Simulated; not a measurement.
# WI2Br3: a trial structure relaxed

The task: take a trial cell of WI2Br3 to zero force and stress.

Program: an electronic-structure code. Level of theory: DFT PBE, scalar-relativistic, plane waves, PAW. These are calculated values, not measurements.

1 further run of the same task is left out (set aside as unsound or not needed).

### Step 1. Starting point

The structure is hexagonal, space group P6/mmm (No. 191). The conventional cell has a = 6.851 Å, b = 6.851 Å, c = 5.194 Å, α = 90.00°, β = 90.00°, γ = 120.00°. Around W (site symmetry 6/mmm) lie 6 I at 3.96 Å and 12 Br at 4.30 Å. I (site symmetry -6m2) is surrounded by 6 Br at 3.26 Å and 3 I at 3.96 Å and 3 W at 3.96 Å. Br (site symmetry mmm) is surrounded by 4 I at 3.26 Å and 4 Br at 3.43 Å and 4 W at 4.30 Å.

Structure file:

```cif
data_structure
_symmetry_space_group_name_H-M 'P 1'
_symmetry_Int_Tables_number 1
_cell_length_a 6.8509
_cell_length_b 6.8509
_cell_length_c 5.1935
_cell_angle_alpha 90.000
_cell_angle_beta 90.000
_cell_angle_gamma 120.000
_cell_volume 211.10
loop_
_atom_site_label
_atom_site_type_symbol
_atom_site_fract_x
_atom_site_fract_y
_atom_site_fract_z
_atom_site_occupancy
W1 W 0.00000 0.00000 0.00000 1
I1 I 0.66667 0.33333 0.00000 1
I2 I 0.33333 0.66667 0.00000 1
Br1 Br 0.00000 0.50000 0.50000 1
Br2 Br 0.50000 0.50000 0.50000 1
Br3 Br 0.50000 0.00000 0.50000 1
```

The cell is invented: species swapped into a database cell of TbAl3Cu2 (P6/mmm, No. 191), with W on the Tb sites, Br on the Al sites and I on the Cu sites. Lengths come from tabulated atomic sizes and are only a guess.

### Step 2. The guess as it stands, on a coarse mesh

input.yaml reads:

```yaml
crystal:
  lattice:
    - [6.85087968, 0.0, 0.0]
    - [-3.42543984, 5.93303584, 0.0]
    - [0.0, 0.0, 5.19353872]
  atoms:
    - { symbol: W, position: [0.0, 0.0, 0.0] }
    - { symbol: I, position: [0.66666667, 0.33333333, 0.0] }
    - { symbol: I, position: [0.33333333, 0.66666667, 0.0] }
    - { symbol: Br, position: [0.0, 0.5, 0.5] }
    - { symbol: Br, position: [0.5, 0.5, 0.5] }
    - { symbol: Br, position: [0.5, 0.0, 0.5] }
basis:
  ecutwfc: 420
kpoints:
  mp_grid: { grid: [3, 3, 4] }
hamiltonian:
  xc: pbe
scf:
  occupations: { method: gaussian, width: 0.1 }
  lower_state_search: "off"
output:
  forces: true
  stress: true
  eigenvalues: true
```

Run with:

```sh
$ dft run input.yaml --threads 1 --pin off --max-ram 2048MiB --backend cpu --events-out ev --progress --plain --runs-dir out
```

The log of the run, cut to the lines that bear on the results:

```text
[...]
SCF converged after 10 iterations
Free energy (F): -33749.033405 eV
[...]
E sigma→0 (E₀):  -33748.960031 eV
Entropy (-TS):   -0.146748 eV (-24.458 meV/atom)
Fermi energy:    4.908068 eV
[...]
--- Forces (eV/Å), atoms counted from 1 ---
  atom   1  W     -0.00000000    -0.00000000     0.00000000
  atom   2  I     -0.00000000     0.00000000     0.00000000
  atom   3  I     -0.00000000    -0.00000000     0.00000000
  atom   4  Br    -0.00000000     0.00000000     0.00000000
  atom   5  Br    -0.00000000     0.00000000     0.00000000
  atom   6  Br     0.00000000    -0.00000000     0.00000000
[...]
--- Stress (GPa, compression-positive) ---
       -2.039992      -0.000000       0.000000
       -0.000000      -2.039992       0.000000
        0.000000       0.000000      -3.011482
  P = ⅓ Tr σ = -2.3638 GPa (-23.638 kbar)
--- Band table (eV; the first three rows and the last of 9) ---
[...]
```

Run time: 4.8 s. Hardware: 1 thread of Arm Neoverse V2, shared host; peak memory 0.45 GiB.

From the probe: pressure -2.4 GPa, largest force 0.00 eV/Å, gap on this mesh none (metal). The coarse relaxation is skipped.

### Step 3. Relaxation on the finer mesh

input.yaml, as its differences from that of step 2:

```diff
@@ -6,3 +6,3 @@
   atoms:
-    - { symbol: W, position: [0.0, 0.0, 0.0] }
+    - { symbol: W, position: [0.0, 0.0, 0.0], spin: 4.91 }
     - { symbol: I, position: [0.66666667, 0.33333333, 0.0] }
@@ -15,3 +15,3 @@
 kpoints:
-  mp_grid: { grid: [3, 3, 4] }
+  mp_grid: { grid: [6, 6, 8] }
 hamiltonian:
@@ -20,3 +20,2 @@
   occupations: { method: gaussian, width: 0.1 }
-  lower_state_search: "off"
 output:
@@ -25 +24,9 @@
   eigenvalues: true
+  populations: true
+magnetization:
+  spin_polarized: true
+relax:
+  adjacent_minimum: "off"
+  f_tol: 0.01
+  max_steps: 80
+  cell: { stress_tol: 0.05 }
```

Run with:

```sh
$ dft run input.yaml --threads 1 --pin off --max-ram 2048MiB --backend cpu --events-out ev --progress --plain --runs-dir out
```

The log of the run:

```text
Warning: where an SCF of this run starts from atoms to list the orders of its open shells, W (site 0, from 0) starts with 4.00 μB on its 5d shell, in the place of the 4.91 μB that the deck gives it: its open shells can hold no more by Hund's first rule. To start from spheres of the given moment, type scf.initial_density.shell_occupations: []
Warning: RAYON_NUM_THREADS=1 ignored (pool sized by the plan → 1); use --threads N
Engine: dft, aarch64-unknown-linux-gnu
Pseudopotentials: kind: paw
Pseudopotential: W, paw, valence charge 14, recommended cutoff 420 eV (normal), W.paw
Pseudopotential: I, paw, valence charge 17, recommended cutoff 420 eV (normal), I.paw
Pseudopotential: Br, paw, valence charge 7, recommended cutoff 420 eV (normal), Br.paw
Functional definition: PBE
  parameter kappa = 0.804
  parameter beta = 0.06672455060314922
  exchange = pbe_x(kappa = kappa, mu = beta*pi^2/3)
  correlation = pbe_c(beta = beta)
Crystal: 6 atoms, lattice volume = 211.099 Å³
Basis set: ecut = 420 eV, 4157 PW (Γ), exchange–correlation on 96×96×72 points (8 copies of the dense FFT grid, shifted against one another)
Bands: 45, of which v1, the nominal top of the filled ones, is band 35 counted from 1 (34 counted from 0)
Symmetry: 24 space group operations
Space group: P6/mmm (ITA 191), of the structure as read, at distance tolerance 6.0e-5 Å
Magnetic group: BNS 191.233 (UNI 1463), of the structure as read, at distance tolerance 6.0e-5 Å
k-points: 35 of 288
Non-local potential: W, projectors of the file, l = 0: 3, l = 1: 2, l = 2: 2, l = 3: 1
Non-local potential: I, projectors of the file, l = 0: 2, l = 1: 2, l = 2: 2, l = 3: 2
Non-local potential: Br, projectors of the file, l = 0: 2, l = 1: 2, l = 2: 2
PAW form: soft (Blöchl's): semilocal exchange-correlation on the pseudo side does not see the compensation charge
PAW one-centre angular grid: W, 590 points (default); XC on 64 Gauss nodes
PAW one-centre angular grid: I, 590 points (default); XC on 64 Gauss nodes
PAW one-centre angular grid: Br, 110 points (default); XC on 64 Gauss nodes
Initial density: superposition of atomic densities (chi_scale 0.1, normalization cell, long waves kept (reshape's long-wave potential 0.03 eV rms))
Starting moments: Σ|m| = 4.91 μB on 1 of 6 sites
Initial wavefunctions: pseudopotential atomic-orbital guess
Functional: x = pbe(κ = 0.804, μ = 0.2195149727645171), c = pbe(β = 0.06672455060314922)
SCF iter   1: F=—  HF=-33751.992618 eV  |F-HF|=—  |Δ(HF+E_count)|=         —  Δρ=2.02e-2 (↑2.02e-2 ↓1.38e-2)  dr2=5.45e0  dr2_m=1.25e-1  M=4.519 μB ∫|m|=5.099 μB  β_m=0.30  ethr=3.10e-3  ⟨swp⟩=11.2  Hψ=15009  notcnv=0  defer=25
Mixer restart at iter 1: flushing history
preconditioner: auto → Kerker (q_TF=auto, 2.264 Å⁻¹)  [metal: Δε(μ)=0.003 eV  Ē_g=8.076 eV  σ=0.100 eV  W_gap=0.02  n_scr=44 (ndim 8)  ℏωp=16.4 eV  f_vac=0.030  D(μ)=6.22/eV (n_scr^D=44)]
spin=Collinear: Kerker preconditioning applied to the charge; magnetization (m = ρ↑ − ρ↓) channel mixes plain (no charge-response kernel on spin).
SCF iter   2: F=—  HF=-33751.665598 eV  |F-HF|=—  |Δ(HF+E_count)|=   3.27e-1  Δρ=1.40e-2 (↑1.40e-2 ↓9.46e-3)  dr2=2.49e0  dr2_m=6.59e-2  M=4.582 μB ∫|m|=5.207 μB  β_m=0.60  ethr=3.10e-3  ⟨swp⟩=2.0  Hψ=4140  notcnv=0  defer=234
SCF iter   3: F=—  HF=-33751.452117 eV  |F-HF|=—  |Δ(HF+E_count)|=   2.13e-1  Δρ=2.76e-3 (↑2.76e-3 ↓2.52e-3)  dr2=8.48e-2  dr2_m=2.52e-3  M=4.697 μB ∫|m|=5.379 μB  β_m=0.80  ethr=3.10e-3  ⟨swp⟩=3.0  Hψ=4676  notcnv=0  defer=234
SCF iter   4: F=—  HF=-33751.455464 eV  |F-HF|=—  |Δ(HF+E_count)|=         —  Δρ=2.45e-3 (↑2.45e-3 ↓1.29e-3)  dr2=6.33e-2  dr2_m=2.91e-3  M=4.527 μB ∫|m|=5.352 μB  β_m=0.80  ethr=1.23e-4  ⟨swp⟩=2.6  Hψ=5663  notcnv=0  defer=215
Mixer restart at iter 4: flushing history
SCF iter   5: F=—  HF=-33751.458468 eV  |F-HF|=—  |Δ(HF+E_count)|=   3.00e-3  Δρ=6.64e-4 (↑6.64e-4 ↓6.32e-4)  dr2=7.20e-3  dr2_m=2.45e-4  M=4.567 μB ∫|m|=5.387 μB  β_m=0.85  ethr=9.17e-5  ⟨swp⟩=2.0  Hψ=3620  notcnv=0  defer=215
SCF iter   6: F=—  HF=-33751.458195 eV  |F-HF|=—  |Δ(HF+E_count)|=   2.73e-4  Δρ=5.67e-4 (↑5.67e-4 ↓3.20e-4)  dr2=2.81e-3  dr2_m=1.80e-4  M=4.579 μB ∫|m|=5.420 μB  β_m=0.92  ethr=1.04e-5  ⟨swp⟩=2.0  Hψ=4164  notcnv=0  defer=215
SCF iter   7: F=—  HF=-33751.458990 eV  |F-HF|=—  |Δ(HF+E_count)|=   7.95e-4  Δρ=1.93e-4 (↑1.93e-4 ↓1.67e-4)  dr2=9.94e-4  dr2_m=1.06e-5  M=4.564 μB ∫|m|=5.435 μB  β_m=0.96  ethr=4.07e-6  ⟨swp⟩=2.0  Hψ=3883  notcnv=0  defer=215
SCF iter   8: F=—  HF=-33751.459019 eV  |F-HF|=—  |Δ(HF+E_count)|=   2.93e-5  Δρ=1.94e-4 (↑1.94e-4 ↓8.06e-5)  dr2=3.64e-4  dr2_m=1.55e-5  M=4.546 μB ∫|m|=5.444 μB  β_m=0.98  ethr=1.44e-6  ⟨swp⟩=2.0  Hψ=4073  notcnv=0  defer=215
SCF iter   9: F=—  HF=-33751.459045 eV  |F-HF|=—  |Δ(HF+E_count)|=   2.61e-5  Δρ=4.19e-5 (↑4.19e-5 ↓3.06e-5)  dr2=2.59e-5  dr2_m=6.46e-7  M=4.548 μB ∫|m|=5.452 μB  β_m=0.99  ethr=5.28e-7  ⟨swp⟩=1.9  Hψ=3805  notcnv=0  defer=215
SCF iter  10: F=—  HF=-33751.459057 eV  |F-HF|=—  |Δ(HF+E_count)|=   1.19e-5  Δρ=2.79e-5 (↑2.79e-5 ↓1.49e-5)  dr2=6.96e-6  dr2_m=2.94e-7  M=4.544 μB ∫|m|=5.451 μB  β_m=1.00  ethr=3.76e-8  ⟨swp⟩=2.0  Hψ=4600  notcnv=0  defer=215
SCF iter  11: F=—  HF=-33751.459059 eV  |F-HF|=—  |Δ(HF+E_count)|=   1.75e-6  Δρ=1.49e-5 (↑1.49e-5 ↓6.04e-6)  dr2=3.25e-6  dr2_m=7.18e-8  M=4.545 μB ∫|m|=5.453 μB  β_m=1.00  ethr=1.01e-8  ⟨swp⟩=2.0  Hψ=4079  notcnv=0  defer=215
SCF iter  12: F=—  HF=-33751.459059 eV  |F-HF|=—  |Δ(HF+E_count)|=   1.43e-7  Δρ=9.47e-6 (↑9.47e-6 ↓4.35e-6)  dr2=1.38e-6  dr2_m=2.34e-8  M=4.545 μB ∫|m|=5.453 μB  β_m=1.00  ethr=4.71e-9  ⟨swp⟩=1.9  Hψ=3634  notcnv=0  defer=215
SCF iter  13: F=—  HF=-33751.459059 eV  |F-HF|=—  |Δ(HF+E_count)|=   2.98e-8  Δρ=1.69e-6 (↑1.69e-6 ↓1.12e-6)  dr2=4.08e-8  dr2_m=8.53e-10  M=4.545 μB ∫|m|=5.453 μB  β_m=1.00  ethr=2.00e-9  ⟨swp⟩=1.9  Hψ=3736  notcnv=0  defer=215
SCF iter  14: F=-33751.459059 eV  HF=-33751.459059 eV  |F-HF|=3.56e-8  |Δ(HF+E_count)|=   2.12e-9  Δρ=2.10e-6 (↑2.10e-6 ↓3.99e-7)  dr2=3.92e-8  dr2_m=1.94e-9  M=4.544 μB ∫|m|=5.452 μB  ethr=5.92e-11  ⟨swp⟩=13.1  Hψ=16013  notcnv=0
SCF 1 converged in 14 iterations: F = -33751.459059 eV  dr2 = 3.92e-8
relax step   1: F+E_penalty+E_count = -33751.45905902 eV  Δ(F+E_penalty+E_count) = +0.000e0 eV  max|allowed force component| = 9.252e-18 eV/Å  Δτ_max = 0.0000 Å  P = -1.106 GPa  Ω = 211.099 Å³  (14 SCF iters, dr2 threshold 1.00e-7 eV, accepted)
[... from here on, the SCF cycles and remarks between the steps are left out ...]
relax step   2: F+E_penalty+E_count = -33751.51718378 eV  Δ(F+E_penalty+E_count) = -5.812e-2 eV  max|allowed force component| = 9.252e-18 eV/Å  Δτ_max = 0.0000 Å  P = -0.335 GPa  Ω = 204.886 Å³  energy of the carried Pulay correction = +6.255e-4 eV  (10 SCF iters, dr2 threshold 6.00e-7 eV, accepted)
relax step   3: F+E_penalty+E_count = -33751.53255245 eV  Δ(F+E_penalty+E_count) = -1.537e-2 eV  max|allowed force component| = 9.252e-18 eV/Å  Δτ_max = 0.0000 Å  P = +0.500 GPa  Ω = 200.744 Å³  energy of the carried Pulay correction = +1.056e-3 eV  (9 SCF iters, dr2 threshold 6.00e-7 eV, accepted)
relax step   4: F+E_penalty+E_count = -33751.53814168 eV  Δ(F+E_penalty+E_count) = -5.589e-3 eV  max|allowed force component| = 3.007e-17 eV/Å  Δτ_max = 0.0000 Å  P = +0.245 GPa  Ω = 203.118 Å³  energy of the carried Pulay correction = +8.127e-4 eV  (9 SCF iters, dr2 threshold 6.00e-7 eV, accepted)
relax step   5: F+E_penalty+E_count = -33751.54546328 eV  Δ(F+E_penalty+E_count) = -7.322e-3 eV  max|allowed force component| = 9.252e-18 eV/Å  Δτ_max = 0.0000 Å  P = +0.004 GPa  Ω = 207.735 Å³  energy of the carried Pulay correction = +3.507e-4 eV  (10 SCF iters, dr2 threshold 2.71e-7 eV, accepted)
relax step   6: F+E_penalty+E_count = -33751.54677657 eV  Δ(F+E_penalty+E_count) = -1.313e-3 eV  max|allowed force component| = 2.776e-17 eV/Å  Δτ_max = 0.0000 Å  P = +0.007 GPa  Ω = 209.408 Å³  energy of the carried Pulay correction = +1.871e-4 eV  (10 SCF iters, dr2 threshold 3.83e-8 eV, accepted)
relax step   7: F+E_penalty+E_count = -33751.54652454 eV  Δ(F+E_penalty+E_count) = +2.520e-4 eV  max|allowed force component| = 3.431e-17 eV/Å  Δτ_max = 0.0000 Å  P = +0.004 GPa  Ω = 209.408 Å³  stress off target by 1.45e-2 GPa  SCF on the basis re-selected at this cell (its energy is not comparable with the rows above)  (16 SCF iters)
basis re-selected at this cell: Δ(F+E_penalty+E_count) = +2.520e-4 eV, ΔP = -0.003 GPa vs the last step (what re-selecting the basis moved, of the pressure what is left beyond the Pulay correction that the steps carried, after the strain that the cell walked since its last selection, with what the two solves' SCF thresholds leave and, on support functions, any second-order correction that the steps lacked; it is no measure of the basis error at this ecutwfc). This SCF's stress stands 1.45e-2 GPa from its target on what of the cell is left free (relax.cell.stress_tol is 5.00e-2 GPa) and its largest allowed force component is 3.43e-17 eV/Å (relax.f_tol is 1.00e-2 eV/Å): within both
SCF converged after 16 iterations
Magnetization: 4.8700 μB (36.9350 up, 32.0650 down)
Absolute magnetization: 5.4876 μB (∫|ρ↑−ρ↓|, with the PAW one-centre terms)
Spin contamination: 0.4535 ħ² per cell (⟨S²⟩ above its minimum at these occupations)
Per-site moments (μB) at R_I (Å): [(4.639304383527187, 1.6818004679174674), (-0.0796961232567801, 1.3066262366531287), (-0.07969612325678005, 1.3066262366531287), (-0.028322238916124943, 1.306626236653129), (-0.02832223891612552, 1.3066262366531287), (-0.02832223891612565, 1.3066262366531287)]
Free energy (F): -33751.546525 eV
Harris-Foulkes:  -33751.546525 eV  (|F-HF|=3.64e-11)
Internal energy: -33751.505761 eV  (E = F + TS)
E sigma→0 (E₀):  -33751.526143 eV
Entropy (-TS):   -0.040764 eV (-6.794 meV/atom)
Fermi energy:    5.115108 eV
--- Per-component energies (eV) ---
  E_band       = -1130.047166
  E_kinetic    = 1218.349762
  E_local      = -6266.193027  (includes V_loc(G=0)·N_el)
  E_nonlocal   = 32.857584
  E_hartree    = 2832.410028
  E_xc         = -1306.467288
  E_vxc        = -793.718319  (∫ρ·V_xc dr)
  E_paw        = -24932.003811  (= ΣΔE_a)
  E_vpaw       = -986.163185  (= ΣTr[D̂ρ^β])
  E_aug_tail   = -0.000016  (compensation charges beyond the density's cutoff)
  E_ewald      = -5330.458993
  E_smearing   = -0.040764  (= −TS)
  E_closure    = -0.000000  (closes the sum)
  Σ components = -33751.546525   (vs F -33751.546525, Δ=0.00e0)
--- Forces (eV/Å), atoms counted from 1 ---
  atom   1  W      0.00000000    -0.00000000     0.00000000
  atom   2  I     -0.00000000     0.00000000    -0.00000000
  atom   3  I     -0.00000000    -0.00000000     0.00000000
  atom   4  Br     0.00000000     0.00000000     0.00000000
  atom   5  Br    -0.00000000    -0.00000000     0.00000000
  atom   6  Br    -0.00000000     0.00000000     0.00000000
  max |Σ_I F_I| component: 1.16e-17 eV/Å
--- Stress (GPa, compression-positive) ---
        0.012997       0.000000       0.000000
        0.000000       0.012997      -0.000000
        0.000000      -0.000000      -0.014521
  P = ⅓ Tr σ = 0.0038 GPa (0.038 kbar)
--- Band table (eV; the first three rows and the last of 70) ---
  k-point 0 ↑: bands = ["-68.8420", "-40.4768", "-40.4764", "-40.4233", "-40.4233", "-40.4231", "-40.4231", "-40.2714", "-40.2714", "-40.2710", "-40.2710", "-33.4040", "-33.4040", "-33.3067", "-10.0094", "-9.0155", "-9.0155", "-7.4703", "-6.8777", "0.2796", "1.3810", "1.3810", "1.6946", "2.4184", "2.4184", "2.6890", "2.7264", "2.7264", "3.3447", "3.6912", "3.6912", "4.1255", "4.6815", "4.8100", "4.8100", "5.0274", "5.0274", "5.1224", "5.1224", "6.5312", "9.7444", "9.7444", "10.7063", "11.0507", "12.3497"]
[... 3 lines left out ...]
--- Relaxed structure (6 steps of the walk, 6 accepted, 1 SCFs on fresh bases) ---
  F+E_penalty+E_count = -33751.54652454 eV   max|allowed force component| = 3.431e-17 eV/Å   (the final SCF, on the basis selected at the relaxed cell)
  cell:  # Å, volume = 209.4081 Å³
    - [7.061730566366463, -1.8591975586016525e-33, 0.0]
    - [-3.5308652831832315, 6.115638065154427, 0.0]
    - [0.0, 0.0, 4.848870090970103]
  atoms:
    - { symbol: W, position: [3.144137699742455e-36, 2.310600628181452e-36, 0.0] }
    - { symbol: I, position: [0.6666666666666665, 0.33333333333333337, 0.0] }
    - { symbol: I, position: [0.33333333333333337, 0.6666666666666667, 0.0] }
    - { symbol: Br, position: [2.7755575615628914e-17, 0.5, 0.5] }
    - { symbol: Br, position: [0.5, 0.5, 0.5] }
    - { symbol: Br, position: [0.49999999999999994, -4.4521329177154695e-36, 0.5] }
--- Löwdin populations: 6 sites ---
  site symbol       q [e]    m [muB]
     0      W     13.5445     5.1709
     1      I     16.7624    -0.1089
     2      I     16.7624    -0.1089
     3     Br      7.2385    -0.0357
     4     Br      7.2385    -0.0357
     5     Br      7.2385    -0.0357
  spilling = 0.003118 (of n_electrons = 69.000000)
```

It took 5.2 min on 1 thread of Arm Neoverse V2, shared host; peak memory 0.8 GiB.

The steps of the relaxation:

| step | E - E(step 1) (eV/cell) | largest force component (eV/Å) | pressure (GPa) | volume (Å³) |
| --- | --- | --- | --- | --- |
| 1 | 0.0000 | 0.0000 | -1.11 | 211.10 |
| 2 | -0.0581 | 0.0000 | -0.34 | 204.89 |
| 3 | -0.0735 | 0.0000 | 0.50 | 200.74 |
| 4 | -0.0791 | 0.0000 | 0.24 | 203.12 |
| 5 | -0.0864 | 0.0000 | 0.00 | 207.74 |
| 6 | -0.0877 | 0.0000 | 0.01 | 209.41 |
| 7 | -0.0875 | 0.0000 | 0.00 | 209.41 |

Step 1 is the start. Step 7 repeats the geometry before it on a plane-wave basis chosen anew for that cell, so its energy need not be comparable with the rows above.

|  | before | after | change |
| --- | --- | --- | --- |
| a (Å) | 6.851 | 7.062 | +3.1 % |
| b (Å) | 6.851 | 7.062 | +3.1 % |
| c (Å) | 5.194 | 4.849 | -6.6 % |
| volume (Å³/atom) | 35.18 | 34.90 | -0.8 % |
| shortest distance (Å) | 3.264 | 3.168 | -3.0 % |
| space group (0.01 Å) | P6/mmm | P6/mmm | same |

Forces and stress were held to the start's 24 operations: a distortion of lower symmetry was not tested.

Site by site:

| atom | moment in the atom's sphere (μB) | Löwdin electrons |
| --- | --- | --- |
| W1 | 4.64 | 13.54 |
| I2 | -0.08 | 16.76 |
| I3 | -0.08 | 16.76 |
| Br4 | -0.03 | 7.24 |
| Br5 | -0.03 | 7.24 |
| Br6 | -0.03 | 7.24 |

The Löwdin counts miss 0.22 of the 69 electrons, which the atomic orbitals do not span, so they are no charges.

(Continued in part 2 of 2.)
